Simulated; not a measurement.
# Si: energies, forces and stress near the listed structure, part 2 of 2

Aim: see how energy, forces, stress and gap of Si answer to random distortions, further strains and shifts, swapped elements, distortions that keep the symmetry, other functionals. Nothing is relaxed unless a step says so.

DFT PBEsol, scalar-relativistic, plane waves, PAW. Earlier steps stand in the parts before.

## Step 6: Functional and cell changed: r2SCAN

Against the listed cell: strain xx, yy, zz, yz, xz, xy = +5.9, +5.9, -0.1, +0.0, +0.0, +0.0 %; atoms moved by 0.06 Å root mean square, at most 0.06 Å.

input.yaml reads:

```yaml
crystal:
  lattice:
    - [-3.5217785209, 3.5217785209, 1.9205401698]
    - [3.5217785209, -3.5217785209, 1.9205401698]
    - [3.5217785209, 3.5217785209, -1.9205401698]
  atoms:
    - { symbol: Si, position: [0.1851801184, 0.1851801184, 0.3703602369] }
    - { symbol: Si, position: [0.8148198816, 0.8148198816, 0.6296397631] }
    - { symbol: Si, position: [0.1851801184, 0.8148198816, 0.0] }
    - { symbol: Si, position: [0.8148198816, 0.1851801184, 0.0] }
basis:
  ecutwfc: 500
kpoints:
  mp_grid: { grid: [10, 10, 10] }
hamiltonian:
  xc: r2scan
scf:
  occupations: { method: gaussian, width: 0.05 }
output:
  forces: true
  stress: true
  eigenvalues: true
  populations: true
```

On the command line:

```sh
dft run input.yaml --threads 1 --pin off --max-ram 1331MiB --backend cpu --events-out ev --progress --plain --runs-dir out
```

Standard output, cut to the lines that bear on the results:

```text
Warning: RAYON_NUM_THREADS=1 ignored (pool sized by the plan → 1); use --threads N
[...]
Pseudopotentials: kind: paw
Pseudopotential: Si, paw, valence charge 4, recommended cutoff 500 eV (meta_gga), Si.paw
Functional definition: r2SCAN
[...]
Crystal: 4 atoms, lattice volume = 95.281 Å³
Basis set: ecut = 500 eV, 2403 PW (Γ), exchange–correlation on 160×160×160 points (64 copies of the dense FFT grid, shifted against one another)
Bands: 12, of which v1, the nominal top of the filled ones, is band 8 counted from 1 (7 counted from 0)
Symmetry: 16 space group operations
Space group: I4/mmm (ITA 139), of the structure as read, at distance tolerance 4.6e-5 Å
k-points: 102 of 1000
[...]
SCF iter   1: F=—  HF=-2555.122962 eV  |F-HF|=—  |Δ(HF+E_count)|=         —  Δρ=4.04e-3  dr2=1.23e-2  dr2_τ=1.70e-2  ethr=1.77e-3  ⟨swp⟩=6.3  Hψ=9181  notcnv=0
[...]
SCF converged after 6 iterations
Free energy (F): -2555.140266 eV
[...]
E sigma→0 (E₀):  -2555.140266 eV
Fermi energy:    5.072120 eV
[...]
--- Forces (eV/Å), atoms counted from 1 ---
  atom   1  Si    -1.29334445    -1.29334445     0.00000000
  atom   2  Si     1.29334445     1.29334445     0.00000000
  atom   3  Si     1.29334445    -1.29334445    -0.00000000
  atom   4  Si    -1.29334445     1.29334445    -0.00000000
[...]
--- Stress (GPa, compression-positive) ---
      -10.448903       0.000000      -0.000000
        0.000000     -10.448903      -0.000000
       -0.000000      -0.000000       1.308243
  P = ⅓ Tr σ = -6.5299 GPa (-65.299 kbar)
--- Band table (eV; the first three rows and the last of 102) ---
  k-point 0: bands = ["-7.2255", "-4.0877", "-0.6188", "-0.6188", "1.6723", "2.9792", "2.9792", "4.6765", "5.6686", "5.6686", "7.0706", "7.0706"]
[...]
--- Löwdin populations: 4 sites ---
  site symbol       q [e]
     0     Si      3.9583
     1     Si      3.9583
     2     Si      3.9583
     3     Si      3.9583
  spilling = 0.010433 (of n_electrons = 16.000000)
```

It took 9.3 s on 1 thread of an x86-64 CPU, shared host; peak memory 0.71 GiB.

Site by site:

| atom | Löwdin electrons |
| --- | --- |
| Si1 | 3.96 |
| Si2 | 3.96 |
| Si3 | 3.96 |
| Si4 | 3.96 |

The Löwdin counts miss 0.17 of the 16 electrons, which the atomic orbitals do not span, so they are no charges.

## Step 7: A change within the space group

The change: strain xx, yy, zz, yz, xz, xy = +4.0, +4.0, +7.0, +0.0, +0.0, +0.0 %; atoms moved by 0.25 Å root mean square, at most 0.25 Å.

input.yaml reads:

```yaml
crystal:
  lattice:
    - [-3.4582292805, 3.4582292805, 2.0568180892]
    - [3.4582292805, -3.4582292805, 2.0568180892]
    - [3.4582292805, 3.4582292805, -2.0568180892]
  atoms:
    - { symbol: Si, position: [0.1522216499, 0.1522216499, 0.3044432997] }
    - { symbol: Si, position: [0.8477783501, 0.8477783501, 0.6955567003] }
    - { symbol: Si, position: [0.1522216499, 0.8477783501, 0.0] }
    - { symbol: Si, position: [0.8477783501, 0.1522216499, 0.0] }
basis:
  ecutwfc: 420
kpoints:
  mp_grid: { grid: [10, 10, 10] }
hamiltonian:
  xc: pbesol
scf:
  occupations: { method: gaussian, width: 0.05 }
output:
  forces: true
  stress: true
  eigenvalues: true
```

On the command line:

```sh
dft run input.yaml --threads 1 --pin off --max-ram 1331MiB --backend cpu --events-out ev --progress --plain --runs-dir out
```

Standard output, cut to the lines that bear on the results:

```text
Warning: RAYON_NUM_THREADS=1 ignored (pool sized by the plan → 1); use --threads N
[...]
[... 3 set-up lines as earlier in the session ...]
[...]
Crystal: 4 atoms, lattice volume = 98.393 Å³
Basis set: ecut = 420 eV, 1899 PW (Γ), exchange–correlation on 72×72×72 points (8 copies of the dense FFT grid, shifted against one another)
Bands: 12, of which v1, the nominal top of the filled ones, is band 8 counted from 1 (7 counted from 0)
[... 2 set-up lines as earlier in the session ...]
k-points: 102 of 1000
[...]
SCF iter   1: F=—  HF=-2482.226683 eV  |F-HF|=—  |Δ(HF+E_count)|=         —  Δρ=2.63e-3  dr2=1.43e-2  ethr=1.77e-3  ⟨swp⟩=6.5  Hψ=9470  notcnv=0
[...]
SCF iter   7: F=-2482.223563 eV  HF=-2482.223563 eV  |F-HF|=7.79e-9  |Δ(HF+E_count)|=   3.00e-7  Δρ=2.33e-6  dr2=1.03e-8  ethr=6.25e-10  ⟨swp⟩=7.1  Hψ=6485  notcnv=0
[...]
SCF converged after 7 iterations
Free energy (F): -2482.223563 eV
[...]
E sigma→0 (E₀):  -2482.222649 eV
Entropy (-TS):   -0.001828 eV (-0.457 meV/atom)
Fermi energy:    4.157272 eV
[...]
--- Forces (eV/Å), atoms counted from 1 ---
  atom   1  Si     4.29102333     4.29102333     0.00000000
  atom   2  Si    -4.29102333    -4.29102333    -0.00000000
  atom   3  Si    -4.29102333     4.29102333     0.00000000
  atom   4  Si     4.29102333    -4.29102333    -0.00000000
[...]
--- Stress (GPa, compression-positive) ---
       14.285470       0.000000       0.000000
        0.000000      14.285470      -0.000000
        0.000000      -0.000000     -12.837970
  P = ⅓ Tr σ = 5.2443 GPa (52.443 kbar)
--- Band table (eV; the first three rows and the last of 102) ---
  k-point 0: bands = ["-7.8995", "-2.2505", "-2.2505", "-1.4665", "-0.4202", "2.2820", "3.3781", "4.0381", "4.0381", "6.5795", "6.5795", "7.7242"]
[...]
```

Wall time 3.9 s (1 thread of an x86-64 CPU, shared host); peak memory 0.42 GiB.

## Step 8: One element swapped, cell strained: Si → C, first probe

What differs from the listed cell: C takes all sites of Si, and lengths are scaled by 0.811 as a first guess of the size; strain xx, yy, zz, yz, xz, xy = -0.6, -0.6, -0.6, +0.0, +0.0, +0.0 %.

input.yaml reads:

```yaml
crystal:
  lattice:
    - [-2.6788880432, 2.6788880432, 1.5486219313]
    - [2.6788880432, -2.6788880432, 1.5486219313]
    - [2.6788880432, 2.6788880432, -1.5486219313]
  atoms:
    - { symbol: C, position: [0.17880106, 0.17880106, 0.35760212] }
    - { symbol: C, position: [0.82119894, 0.82119894, 0.64239788] }
    - { symbol: C, position: [0.17880106, 0.82119894, 0.0] }
    - { symbol: C, position: [0.82119894, 0.17880106, 0.0] }
basis:
  ecutwfc: 420
kpoints:
  mp_grid: { grid: [6, 6, 6] }
hamiltonian:
  xc: pbesol
scf:
  occupations: { method: gaussian, width: 0.1 }
output:
  forces: true
  stress: true
  eigenvalues: true
```

On the command line:

```sh
dft run input.yaml --threads 1 --pin off --max-ram 1331MiB --backend cpu --events-out ev --progress --plain --runs-dir out
```

Standard output, cut to the lines that bear on the results:

```text
[...]
SCF converged after 6 iterations
Free energy (F): -977.566649 eV
[...]
E sigma→0 (E₀):  -977.566649 eV
Fermi energy:    5.100122 eV
[...]
--- Forces (eV/Å), atoms counted from 1 ---
  atom   1  C     -0.35395223    -0.35395223     0.00000000
  atom   2  C      0.35395223     0.35395223     0.00000000
  atom   3  C      0.35395223    -0.35395223    -0.00000000
  atom   4  C     -0.35395223     0.35395223    -0.00000000
[...]
--- Stress (GPa, compression-positive) ---
      -71.698671       0.000000       0.000000
        0.000000     -71.698671       0.000000
        0.000000       0.000000     -78.318976
  P = ⅓ Tr σ = -73.9054 GPa (-739.054 kbar)
--- Band table (eV; the first three rows and the last of 30) ---
  k-point 0: bands = ["-10.7374", "-5.3463", "-2.4832", "-2.4832", "0.1974", "2.3620", "2.3620", "3.6593", "6.4061", "6.4061", "7.4087", "8.3262"]
[...]
```

Run time: 0.59 s. Hardware: 1 thread of an x86-64 CPU, shared host; peak memory 0.3 GiB.

## Step 9: Substitution of an element, cell strained: Si → C

Edit input.yaml of step 8 so:

```diff
@@ -13,3 +13,3 @@
 kpoints:
-  mp_grid: { grid: [6, 6, 6] }
+  mp_grid: { grid: [10, 10, 10] }
 hamiltonian:
@@ -17,3 +17,3 @@
 scf:
-  occupations: { method: gaussian, width: 0.1 }
+  occupations: { method: gaussian, width: 0.02 }
 output:
@@ -22 +22,2 @@
   eigenvalues: true
+  populations: true
```

On the command line:

```sh
dft run input.yaml --threads 1 --pin off --max-ram 1331MiB --backend cpu --events-out ev --progress --plain --runs-dir out
```

Standard output, cut to the lines that bear on the results:

```text
Warning: RAYON_NUM_THREADS=1 ignored (pool sized by the plan → 1); use --threads N
[...]
[... 1 set-up line as earlier in the session ...]
Pseudopotential: C, paw, valence charge 4, recommended cutoff 420 eV (normal), C.paw
[... 1 set-up line as earlier in the session ...]
[...]
Crystal: 4 atoms, lattice volume = 44.454 Å³
Basis set: ecut = 420 eV, 885 PW (Γ), exchange–correlation on 60×60×60 points (8 copies of the dense FFT grid, shifted against one another)
Bands: 12, of which v1, the nominal top of the filled ones, is band 8 counted from 1 (7 counted from 0)
[... 1 set-up line as earlier in the session ...]
Space group: I4/mmm (ITA 139), of the structure as read, at distance tolerance 3.5e-5 Å
k-points: 102 of 1000
[...]
SCF iter   1: F=—  HF=-977.575523 eV  |F-HF|=—  |Δ(HF+E_count)|=         —  Δρ=7.68e-3  dr2=2.62e-2  ethr=1.77e-3  ⟨swp⟩=4.1  Hψ=5906  notcnv=0
[...]
SCF converged after 6 iterations
Free energy (F): -977.571277 eV
[...]
E sigma→0 (E₀):  -977.571277 eV
Fermi energy:    5.022157 eV
[...]
--- Forces (eV/Å), atoms counted from 1 ---
  atom   1  C     -0.35542195    -0.35542195     0.00000000
  atom   2  C      0.35542195     0.35542195     0.00000000
  atom   3  C      0.35542195    -0.35542195     0.00000000
  atom   4  C     -0.35542195     0.35542195    -0.00000000
[...]
--- Stress (GPa, compression-positive) ---
      -71.646373      -0.000000       0.000000
       -0.000000     -71.646373       0.000000
        0.000000       0.000000     -78.313226
  P = ⅓ Tr σ = -73.8687 GPa (-738.687 kbar)
--- Band table (eV; the first three rows and the last of 102) ---
  k-point 0: bands = ["-10.7381", "-5.3464", "-2.4843", "-2.4843", "0.1966", "2.3612", "2.3612", "3.6585", "6.4057", "6.4057", "7.4076", "8.3262"]
[...]
--- Löwdin populations: 4 sites ---
  site symbol       q [e]
     0      C      3.9871
     1      C      3.9871
     2      C      3.9871
     3      C      3.9871
  spilling = 0.003223 (of n_electrons = 16.000000)
```

Wall time 1.8 s (1 thread of an x86-64 CPU, shared host); peak memory 0.34 GiB.

By site:

| atom | Löwdin electrons |
| --- | --- |
| C1 | 3.99 |
| C2 | 3.99 |
| C3 | 3.99 |
| C4 | 3.99 |

## Step 10: Summary of results

This closing draws on all 2 parts.

| step | case | energy (meV/atom) | pressure (GPa) | largest force (eV/Å) | gap on the mesh (eV) |
| --- | --- | --- | --- | --- | --- |
| 2 | a random distortion, cell strained | +0.0 | 7.7 | 3.98 | 0.00 |
| 3 | a change within the space group | +184.6 | 13.4 | 4.30 | 0.00 |
| 4 | a distortion that keeps the symmetry | +355.0 | -5.3 | 3.03 | 0.00 |
| 5 | a distortion that keeps the symmetry | -23.9 | 2.9 | 2.51 | 0.00 |
| 6 | functional and cell changed: r2SCAN | n/a | -6.5 | 1.83 | 0.47 |
| 7 | a change within the space group | +684.5 | 5.2 | 6.07 | 0.00 |
| 9 | substitution of an element, cell strained: Si → C | n/a | -73.9 | 0.50 | 1.96 |

Energies are counted from step 2, with the smearing taken to zero. Other atoms or functionals have another zero of energy (n/a). A gap of 0.00 means none on the mesh at this level.

In words: Among the distorted cells of the listed formula and level the largest force, 6.07 eV/Å, comes in step 7, shared by 4 atoms. The distorted cells of the listed formula and level show no gap on the mesh.

These are semilocal Kohn-Sham gaps, which aren't the measured quantity. Such gaps usually fall short of the measured ones.
